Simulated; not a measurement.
# CH4FNSi: single points with varied inputs, part 2 of 2

Gaussian basis; the settings change from run to run.

## 7. revPBE/def2-SVP

Options: coordinates scaled by 1.12, density fitting with def2-universal-jkfit.

Contents of in.yaml:

```yaml
crystal:
  periodic: [false, false, false]
  atoms:
    - {symbol: C, position_ang: [-0.688631, 1.554378, -0.125945]}
    - {symbol: N, position_ang: [0.114516, 0.659613, 0.605654]}
    - {symbol: Si, position_ang: [0.604445, -1.155167, 0.205374]}
    - {symbol: F, position_ang: [-0.087625, -1.755611, -1.339892]}
    - {symbol: H, position_ang: [-1.226208, 1.279323, -1.198662]}
    - {symbol: H, position_ang: [-0.891352, 2.689355, 0.295879]}
    - {symbol: H, position_ang: [2.253606, -1.218456, 0.073719]}
    - {symbol: H, position_ang: [0.024512, -2.117498, 1.421378]}
basis:
  gaussian: {orbitals: def2-SVP, fitting: {mean_field: def2-universal-jkfit}}
hamiltonian: {xc: {name: revPBE}}
output: {forces: true}
```

Launch:

```sh
$ dft run in.yaml --threads 2 --pin off --events-out ev --progress --plain --max-ram 4352MiB
```

Log (excerpt; [...] marks lines left out):

```text
Functional definition: revPBE
  name "revPBE"
  cite "Zhang & Yang, Phys. Rev. Lett. 80, 890 (1998) doi:10.1103/PhysRevLett.80.890"
  cite "Perdew, Burke & Ernzerhof, Phys. Rev. Lett. 77, 3865 (1996) doi:10.1103/PhysRevLett.77.3865"
[...]
429 factors; integrals over basis functions are off by at most 4.2e-1 eV
[...]
mean field -13176.13637867 eV, -484.2140808100 hartree, gradient 1.1e-5 eV, S^2 0.000000; 0 other end points of the search recorded, 0 dependent functions left out
[...]
reference -13176.13641870 eV, -484.2140822813 hartree; 20, 20 occupied and 60, 60 virtual orbitals, 429 factors
Total energy: -13176.13641870 eV, -484.2140822813 hartree
Atom 0 at    -0.688631     1.554378    -0.125945 Å, force     1.917665    -2.622419     1.422568 eV/Å
Atom 1 at     0.114516     0.659613     0.605654 Å, force    -2.714173     1.995887    -3.158137 eV/Å
Atom 2 at     0.604445    -1.155167     0.205374 Å, force    -0.814648     0.308072    -1.141953 eV/Å
Atom 3 at    -0.087625    -1.755611    -1.339892 Å, force     1.174370     0.984356     2.599096 eV/Å
Atom 4 at    -1.226208     1.279323    -1.198662 Å, force     1.159754     0.588806     2.311200 eV/Å
Atom 5 at    -0.891352     2.689355     0.295879 Å, force     0.575221    -2.601745    -0.784137 eV/Å
Atom 6 at     2.253606    -1.218456     0.073719 Å, force    -2.000170     0.128596     0.192507 eV/Å
Atom 7 at     0.024512    -2.117498     1.421378 Å, force     0.701980     1.218447    -1.441143 eV/Å
Dipole moment:    -0.057586     0.221953     0.052798 e Å
```

Wall time 0.7 s (2 threads of Arm Neoverse V2, shared host).

Largest force 4.618 eV/Å, dipole 1.13 D.

## 8. revPBE/def2-TZVPD

Options: atoms shaken by 0.08 Å, D3(BJ) with three-body dispersion.

Contents of in.yaml:

```yaml
crystal:
  periodic: [false, false, false]
  atoms:
    - {symbol: C, position_ang: [-0.711425, 1.415018, -0.089515]}
    - {symbol: N, position_ang: [0.107516, 0.783877, 0.578018]}
    - {symbol: Si, position_ang: [0.618462, -1.154011, 0.303869]}
    - {symbol: F, position_ang: [-0.090451, -1.522051, -1.142476]}
    - {symbol: H, position_ang: [-1.123207, 1.125901, -1.080706]}
    - {symbol: H, position_ang: [-0.870332, 2.393206, 0.451221]}
    - {symbol: H, position_ang: [1.966731, -1.122710, 0.138403]}
    - {symbol: H, position_ang: [-0.031238, -1.954817, 1.239028]}
basis:
  gaussian: {orbitals: def2-TZVPD}
hamiltonian: {xc: {name: revPBE}, dispersion: d3bjatm}
```

Launched as before.

Log:

```text
Functional definition: revPBE
  name "revPBE"
  cite "Zhang & Yang, Phys. Rev. Lett. 80, 890 (1998) doi:10.1103/PhysRevLett.80.890"
  cite "Perdew, Burke & Ernzerhof, Phys. Rev. Lett. 77, 3865 (1996) doi:10.1103/PhysRevLett.77.3865"
  parameter kappa = 1.245
  parameter beta = 0.06672455060314922
  exchange = pbe_x(kappa = kappa, mu = beta*pi^2/3)
  correlation = pbe_c(beta = beta)
1029 factors; their error is unknown
mean field evaluation 1: about -13176.6388 eV, gradient 6.8e1 eV
mean field evaluation 2: about -13105.9023 eV, gradient 1.6e2 eV
mean field evaluation 4: about -13184.7951 eV, gradient 2.5e1 eV
mean field evaluation 8: about -13185.9767 eV, gradient 1.4e-1 eV
mean field evaluation 16: about -13185.9558 eV, gradient 5.5e-4 eV
mean field -13185.95581624 eV, -484.5749384849 hartree, gradient 5.4e-5 eV, S^2 0.000000; 0 other end points of the search recorded, 0 dependent functions left out
reference -13185.95587865 eV, -484.5749407785 hartree; 20, 20 occupied and 173, 173 virtual orbitals, 1029 factors
Total energy: -13186.29909935 eV, -484.5875539066 hartree
```

Wall time 1.9 s (2 threads of Arm Neoverse V2, shared host).

## 9. SVWN5/cc-pVTZ-DK

This run has density fitting with cc-pVTZ-jkfit, the search for lower states set to light.

Contents of in.yaml:

```yaml
crystal:
  periodic: [false, false, false]
  atoms:
    - {symbol: C, position_ang: [-0.614849, 1.387837, -0.112451]}
    - {symbol: N, position_ang: [0.102246, 0.588940, 0.540763]}
    - {symbol: Si, position_ang: [0.539683, -1.031400, 0.183370]}
    - {symbol: F, position_ang: [-0.078237, -1.567510, -1.196332]}
    - {symbol: H, position_ang: [-1.094829, 1.142253, -1.070233]}
    - {symbol: H, position_ang: [-0.795850, 2.401210, 0.264178]}
    - {symbol: H, position_ang: [2.012148, -1.087908, 0.065820]}
    - {symbol: H, position_ang: [0.021886, -1.890623, 1.269088]}
basis:
  gaussian: {orbitals: cc-pVTZ-DK, fitting: {mean_field: cc-pVTZ-jkfit}}
hamiltonian: {xc: {name: SVWN5}}
scf: {lower_state_search: light}
output: {forces: true}
```

The command is unchanged.

Log (excerpt; [...] marks lines left out):

```text
Functional definition: SVWN5
  name "SVWN5"
  cite "Dirac, Proc. Camb. Phil. Soc. 26, 376 (1930) doi:10.1017/S0305004100016108"
  cite "Slater, Phys. Rev. 81, 385 (1951) doi:10.1103/PhysRev.81.385"
  cite "Vosko, Wilk & Nusair, Can. J. Phys. 58, 1200 (1980) doi:10.1139/p80-159"
[...]
478 factors; integrals over basis functions are off by at most 8.4e-1 eV
[...]
mean field -13138.97020176 eV, -482.8482490007 hartree, gradient 2.1e-5 eV, S^2 0.000000; 0 other end points of the search recorded, 0 dependent functions left out
[...]
reference -13138.97023736 eV, -482.8482503092 hartree; 20, 20 occupied and 160, 160 virtual orbitals, 478 factors
Total energy: -13138.97023736 eV, -482.8482503092 hartree
Relativity: scalar
Atom 0 at    -0.614849     1.387837    -0.112451 Å, force     0.078778    -0.081653     0.075825 eV/Å
Atom 1 at     0.102246     0.588940     0.540763 Å, force     0.133970    -0.175465     0.104530 eV/Å
Atom 2 at     0.539683    -1.031400     0.183370 Å, force    -0.027295     0.230644     0.108719 eV/Å
Atom 3 at    -0.078237    -1.567510    -1.196332 Å, force    -0.131022    -0.105013    -0.286796 eV/Å
Atom 4 at    -1.094829     1.142253    -1.070233 Å, force    -0.137022    -0.111220    -0.300834 eV/Å
Atom 5 at    -0.795850     2.401210     0.264178 Å, force    -0.045145     0.312731     0.133963 eV/Å
Atom 6 at     2.012148    -1.087908     0.065820 Å, force     0.220166     0.028024    -0.012205 eV/Å
Atom 7 at     0.021886    -1.890623     1.269088 Å, force    -0.092430    -0.098047     0.176798 eV/Å
Dipole moment:    -0.097533     0.203438    -0.025627 e Å
```

Wall time 1.1 s (2 threads of Arm Neoverse V2, shared host).

Largest force 0.349 eV/Å, dipole 1.09 D.

## 10. r2SCAN50/cc-pVTZ

Options: charge -1, multiplicity 2, relativity set to none, high accuracy, the search for lower states set to off.

Changes to in.yaml since step 9:

```diff
@@ -12,5 +12,7 @@
 basis:
-  gaussian: {orbitals: cc-pVTZ-DK, fitting: {mean_field: cc-pVTZ-jkfit}}
-hamiltonian: {xc: {name: SVWN5}}
-scf: {lower_state_search: light}
-output: {forces: true}
+  gaussian: {orbitals: cc-pVTZ}
+total_charge: -1
+magnetization: {spin_polarized: true, initial_magnetization: 1}
+hamiltonian: {xc: {name: r2SCAN50}, pseudopotentials: {relativity: none}}
+accuracy: high
+scf: {lower_state_search: off}
```

The command is unchanged.

Log (excerpt; [...] marks lines left out):

```text
Functional definition: r2SCAN50
  name "r2SCAN50"
  cite "Bursch, Neugebauer, Ehlert & Grimme, J. Chem. Phys. 156, 134105 (2022) doi:10.1063/5.0086040"
  cite "Furness, Kaplan, Ning, Perdew & Sun, J. Phys. Chem. Lett. 11, 8208 (2020) doi:10.1021/acs.jpclett.0c02405"
  cite "Furness, Kaplan, Ning, Perdew & Sun, J. Phys. Chem. Lett. 11, 9248 (2020) doi:10.1021/acs.jpclett.0c03077"
  parent r2scan
[...]
3157 factors; integrals over basis functions are off by at most 3.4e-9 eV
[...]
mean field -13184.54667823 eV, -484.5231536182 hartree, gradient 5.6e-8 eV, S^2 0.757690; 0 other end points of the search recorded, 0 dependent functions left out
reference -13184.54667963 eV, -484.5231536698 hartree; 21, 20 occupied and 159, 160 virtual orbitals, 3157 factors
Total energy: -13184.54667963 eV, -484.5231536698 hartree
Checks for a lower state left out: stability, starts, cluster_reference, orbital_swaps, neighbouring_geometries, increment
```

Wall time 18 s (2 threads of Arm Neoverse V2, shared host); peak memory 0.85 GiB.

⟨S²⟩ 0.758.

## 11. The runs in one table

```
             level  charge  multiplicity               geometry  functions  energy (eV)    time
    HSE06/def2-SVP       0             1                 scaled         80   -13171.469   1.9 s
    PBEsol/cc-pVDZ       0             1                 shaken         80   -13136.341  0.75 s
    PBE0-DH/STO-3G       0             1  relaxed, point charge         28   -13012.605   1.1 s
     BLYP/def2-SVP       0             3                 shaken         80   -13175.642   1.6 s
PBE0-DH/def2-TZVPD      -1             2                 shaken        193   -13197.976    34 s
   revPBE/def2-SVP       0             1                 scaled         80   -13176.136   0.7 s
 revPBE/def2-TZVPD       0             1                 shaken        193   -13186.299   1.9 s
  SVWN5/cc-pVTZ-DK       0             1                relaxed        180   -13138.970   1.1 s
  r2SCAN50/cc-pVTZ      -1             2                relaxed        180   -13184.547    18 s
```

## 12. Summary of results

This closing draws on all 2 parts.

| quantity | value |
| --- | --- |
| runs | 9 |
| quickest | revPBE/def2-SVP, 0.7 s |
| slowest | PBE0-DH/def2-TZVPD, 34 s |

What this shows: The runs differ in state or geometry as well as level, so their energies can't be set against each other. PBE0-DH/def2-TZVPD took 48 times as long as revPBE/def2-SVP. The jobs differ in tasks and options as well as level. At the PBE0-D4/def2-TZVP geometry and in the same state, runs without warnings or point charges leave forces up to 0.35 eV/Å (SVWN5/cc-pVTZ-DK), against 4.6 eV/Å where the atoms were moved.
